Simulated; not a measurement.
# MgRh: stress in a strained cell, part 2 of 2

Aim: deform MgRh (equal xx and yy strain of -2 %) and compute stress, forces and field gradients with LAPW, PAW and all-electron datasets made for the crystal.

DFT LDA; a database cell (COD). «Crystal datasets» are all-electron PAW datasets made for this crystal.

### Step 5. All-electron PAW on datasets made for the crystal

File input.yaml:

```yaml
crystal:
  lattice:
    - [3.037216, 0.0, 0.0]
    - [0.0, 3.037216, 0.0]
    - [0.0, 0.0, 3.0992]
  atoms:
    - { symbol: Mg, position: [0.0, 0.0, 0.0] }
    - { symbol: Rh, position: [0.5, 0.5, 0.5] }
kpoints:
  mp_grid: { grid: [13, 13, 13] }
scf:
  occupations: { method: fermi_dirac, width: 0.05 }
hamiltonian:
  xc: lda
  pseudopotentials: { kind: all_electron, datasets: crystal }
output:
  forces: true
  stress: true
  eigenvalues: true
  efg: { contact_densities: true }
```

On the command line:

```console
$ dft run input.yaml --threads 1 --pin off --max-ram 3072MiB --backend cpu --events-out ev --progress --plain --runs-dir out
```

Output:

```text
hamiltonian.pseudopotentials.datasets: crystal makes datasets for this crystal and solves the spheres of its atoms anew in each pass: cutoff 260.0 eV, the density's 1040.0 eV; for an error of 0.50 meV an atom under PBE, 1.0 meV for the cell; an energy difference from a run of another recipe may be off by several times the error for the cell, under r2SCAN by more, where some 0.1 meV an atom stays at smaller errors; Mg in spheres of 1.270 Å, 10 of its electrons in bands; Rh in spheres of 1.376 Å, 17 of its electrons in bands
Rh: output.efg is read without spin–orbit coupling, which moves field gradients at and beside such atoms by some per cent and up to a factor of two; PAW files take it under magnetization.noncollinear and magnetization.spin_orbit
Engine: dft
Pseudopotentials: kind: all_electron
Pseudopotential: Mg, paw, valence charge 10, recommended cutoff 260 eV (normal), Koelling and Harmon's equation, gaussian nucleus
Pseudopotential: Rh, paw, valence charge 17, recommended cutoff 260 eV (normal), Koelling and Harmon's equation, gaussian nucleus
Functional definition: SPW92
  exchange = slater_x
  correlation = pw_c
Crystal: 2 atoms, lattice volume = 28.589 Å³
Basis set: ecut = 260 eV, 253 PW (Γ)
Bands: 18, of which v1, the nominal top of the filled ones, is band 14 counted from 1 (13 counted from 0)
Symmetry: 16 space group operations
Space group: P4/mmm (ITA 123), of the structure as read, at distance tolerance 3.1e-5 Å
k-points: 196 of 2197
Non-local potential: Mg, projectors of the file, l = 0: 3, l = 1: 3
Non-local potential: Rh, projectors of the file, l = 0: 3, l = 1: 2, l = 2: 2
PAW form: soft (Blöchl's): semilocal exchange-correlation on the pseudo side does not see the compensation charge
PAW one-centre angular grid: Mg, 110 points (default); XC on its mesh's 1989 points in the sphere
PAW one-centre angular grid: Rh, 590 points (default); XC on its mesh's 1879 points in the sphere
Initial density: superposition of atomic densities (neutral atoms: chi_scale 0, normalization atom)
Initial wavefunctions: pseudopotential atomic-orbital guess
Functional: x = slater, c = lda
iter 1 solved again at ethr=7.12e-3 eV; its pass at ethr=1.00e-1 eV (dr2=1.92e0 eV) is discarded
SCF iter   1: F=—  HF=-135493.712712 eV  |F-HF|=—  |Δ(HF+E_count)|=         —  Δρ=8.88e-2  dr2=2.28e0  ethr=7.12e-3  ⟨swp⟩=2.9  Hψ=18902  notcnv=0
preconditioner: auto → none  [metal: Δε(μ)=0.008 eV  Ē_g=9.010 eV  σ=0.050 eV  W_gap=0.04  n_scr=6 (ndim 8)  ℏωp=23.0 eV  f_vac=0.000  D(μ)=1.99/eV (n_scr^D=18)  sad-step TF]
iter 2 solved again at ethr=3.62e-4 eV; its pass at ethr=7.12e-3 eV (dr2=9.78e-2 eV) is discarded
SCF iter   2: F=—  HF=-135493.292010 eV  |F-HF|=—  |Δ(HF+E_count)|=   4.21e-1  Δρ=2.13e-2  dr2=9.58e-2  ethr=3.62e-4  ⟨swp⟩=2.8  Hψ=14454  notcnv=0  defer=39
SCF iter   3: F=—  HF=-135493.236876 eV  |F-HF|=—  |Δ(HF+E_count)|=   5.51e-2  Δρ=8.01e-3  dr2=1.40e-2  ethr=3.55e-4  ⟨swp⟩=2.1  Hψ=7077  notcnv=0  defer=4
SCF iter   4: F=—  HF=-135493.267622 eV  |F-HF|=—  |Δ(HF+E_count)|=   3.07e-2  Δρ=1.23e-2  dr2=5.13e-2  ethr=5.18e-5  ⟨swp⟩=3.0  Hψ=9687  notcnv=0  defer=3
SCF iter   5: F=—  HF=-135493.266706 eV  |F-HF|=—  |Δ(HF+E_count)|=   9.16e-4  Δρ=2.00e-3  dr2=1.80e-3  ethr=5.18e-5  ⟨swp⟩=3.0  Hψ=8206  notcnv=0
SCF iter   6: F=—  HF=-135493.267729 eV  |F-HF|=—  |Δ(HF+E_count)|=   1.02e-3  Δρ=1.34e-3  dr2=7.13e-4  ethr=6.68e-6  ⟨swp⟩=2.0  Hψ=7833  notcnv=0  defer=3
SCF iter   7: F=—  HF=-135493.267790 eV  |F-HF|=—  |Δ(HF+E_count)|=   6.04e-5  Δρ=1.32e-3  dr2=6.38e-4  ethr=2.64e-6  ⟨swp⟩=2.0  Hψ=6225  notcnv=0
SCF iter   8: F=—  HF=-135493.267685 eV  |F-HF|=—  |Δ(HF+E_count)|=   1.04e-4  Δρ=2.81e-4  dr2=2.85e-5  ethr=2.36e-6  ⟨swp⟩=2.5  Hψ=6347  notcnv=0
SCF iter   9: F=—  HF=-135493.267681 eV  |F-HF|=—  |Δ(HF+E_count)|=   4.04e-6  Δρ=4.93e-5  dr2=6.73e-7  ethr=1.06e-7  ⟨swp⟩=3.0  Hψ=6923  notcnv=0
SCF iter  10: F=—  HF=-135493.267681 eV  |F-HF|=—  |Δ(HF+E_count)|=   1.68e-7  Δρ=4.23e-6  dr2=2.23e-9  ethr=2.49e-9  ⟨swp⟩=3.0  Hψ=7018  notcnv=0
SCF iter  11: F=-135493.267681 eV  HF=-135493.267681 eV  |F-HF|=2.33e-10  |Δ(HF+E_count)|=   1.63e-9  Δρ=8.86e-7  dr2=1.31e-10  ethr=8.28e-12  ⟨swp⟩=4.0  Hψ=9574  notcnv=0
SCF 1 converged in 11 iterations: F = -135493.267680 eV  dr2 = 1.31e-10
  Residual-converged pass: ⟨swp⟩=2.2  Hψ=3944  notcnv=0  max |occ|·‖R‖ = 5.3e-6 eV (tolerance 5.3e-6 eV)  dr2=1.35e-10  dr2_onsite=9.93e-9  max |Δocc| = 4.6e-12
SCF converged after 11 iterations
Free energy (F): -135493.267680 eV
Harris-Foulkes:  -135493.267680 eV  (|F-HF|=2.33e-10)
Internal energy: -135493.257099 eV  (E = F + TS)
E sigma→0 (E₀):  -135493.262389 eV
Entropy (-TS):   -0.010581 eV (-5.291 meV/atom)
Past the cutoff: the bands carry plane waves up to 1.75 times it, of which those up to 1.5 times it add -0.000267 eV an atom, each by itself; the spheres take 0.000306 eV an atom off the energy for waves past 1.75 times it
By the cutoff:   a pressure is off by up to 0.008 GPa (1.2 times the spheres' own share and the shells' term, over an atom's volume, and 0.004 GPa: a bound that held against runs at twice the plane waves)
Past the cutoffs: a stress includes -0.0003 GPa for waves and charges beyond them, in addition to the slope of what the spheres take
In the spheres:  the bands' charges fall short by 6.4e-7 e at most (sound up to 1e-3)
Fermi energy:    15.172777 eV
--- Per-component energies (eV) ---
  The terms above E_closure are by the made datasets' own strengths, without shells solved beside the bands.
--- Forces (eV/Å), atoms counted from 1 ---
  atom   1  Mg    -0.00000000    -0.00000000     0.00000000
  atom   2  Rh    -0.00000000     0.00000000     0.00000000
  max |Σ_I F_I| component: 1.27e-29 eV/Å
--- Stress (GPa, compression-positive) ---
       -0.693046       0.000000       0.000000
        0.000000      -0.693046       0.000000
        0.000000       0.000000      -2.446844
  P = ⅓ Tr σ = -1.2776 GPa (-12.776 kbar)
--- PAW observables at the nuclei: V_zz in 10²¹ V/m², potentials from the cell's mean, atoms counted from 1 ---
  atom   1  Mg V_zz =    -0.037839   η = 0.0000   by run symmetry: allowed
            electrostatic potential = -1108.175692 V   contact ρ = 7722.213927 e/Å³
  atom   2  Rh V_zz =    +0.576727   η = 0.0000   by run symmetry: allowed
            electrostatic potential = -7017.884738 V   contact ρ = 786610.624513 e/Å³
--- Band table (eV; the first three rows and the last of 196) ---
  k-point 0: bands = ["-61.9471", "-58.0226", "-29.9037", "-29.8896", "-29.8896", "-25.4354", "-25.4354", "-25.4348", "7.9815", "12.0819", "12.0918", "14.9663", "14.9663", "15.0595", "23.2320", "23.8638"]
  k-point 1: bands = ["-61.9467", "-58.0225", "-29.9089", "-29.8890", "-29.8890", "-25.4367", "-25.4355", "-25.4355", "8.0873", "12.1075", "12.1389", "14.8977", "14.8977", "15.0672", "22.5252", "24.0178"]
  k-point 2: bands = ["-61.9457", "-58.0224", "-29.9234", "-29.8873", "-29.8873", "-25.4418", "-25.4359", "-25.4359", "8.3975", "12.1796", "12.2672", "14.7156", "14.7156", "15.0885", "21.1406", "24.4514"]
  k-point 195: bands = ["-61.9256", "-58.0170", "-29.9814", "-29.9812", "-29.9704", "-25.4674", "-25.4672", "-25.4602", "11.8974", "11.9578", "11.9821", "15.7996", "15.9054", "19.3109", "19.9093", "19.9645"]
```

Run time: 19 s. Hardware: 1 thread of Intel Xeon Platinum 8488C (Sapphire Rapids), shared host; peak memory 0.64 GiB.

This run gives: pressure -1.28 GPa; no gap; Vzz Mg1 -0.04 (η = 0.00), Rh2 0.58 (η = 0.00) (10²¹ V/m²).

### Step 6. Stress and forces compared

Stress (GPa, compression positive):

| method | xx | yy | zz | yz | xz | xy |
| --- | --- | --- | --- | --- | --- | --- |
| LAPW | -0.70 | -0.70 | -2.45 | 0.00 | 0.00 | 0.00 |
| PAW | -0.75 | -0.75 | -2.51 | 0.00 | 0.00 | 0.00 |
| crystal datasets | -0.69 | -0.69 | -2.45 | 0.00 | 0.00 | 0.00 |

| method | pressure (GPa) | Vzz Mg1 (10²¹ V/m²) | Vzz Rh2 (10²¹ V/m²) | SCF cycles, all passes |
| --- | --- | --- | --- | --- |
| LAPW | -1.28 | – | – | 7 |
| PAW | -1.33 | -0.04 | 0.57 | 6 |
| crystal datasets | -1.28 | -0.04 | 0.58 | 11 |

### Step 7. What came out

This closing draws on all 2 parts.

| quantity | value |
| --- | --- |
| pressure | LAPW -1.28, PAW -1.33, crystal datasets -1.28 GPa |
| largest shear or deviatoric stress (LAPW) | 1.17 GPa |

The largest part of the stress beyond the pressure is 1.17 GPa in size, in the zz component; the atoms are carried along and not relaxed. No run of the undeformed cell stands beside it, so the pressure holds what the given cell had before the change. PAW: stress within 0.06 GPa of LAPW. Crystal datasets: stress within 0.01 GPa of LAPW.
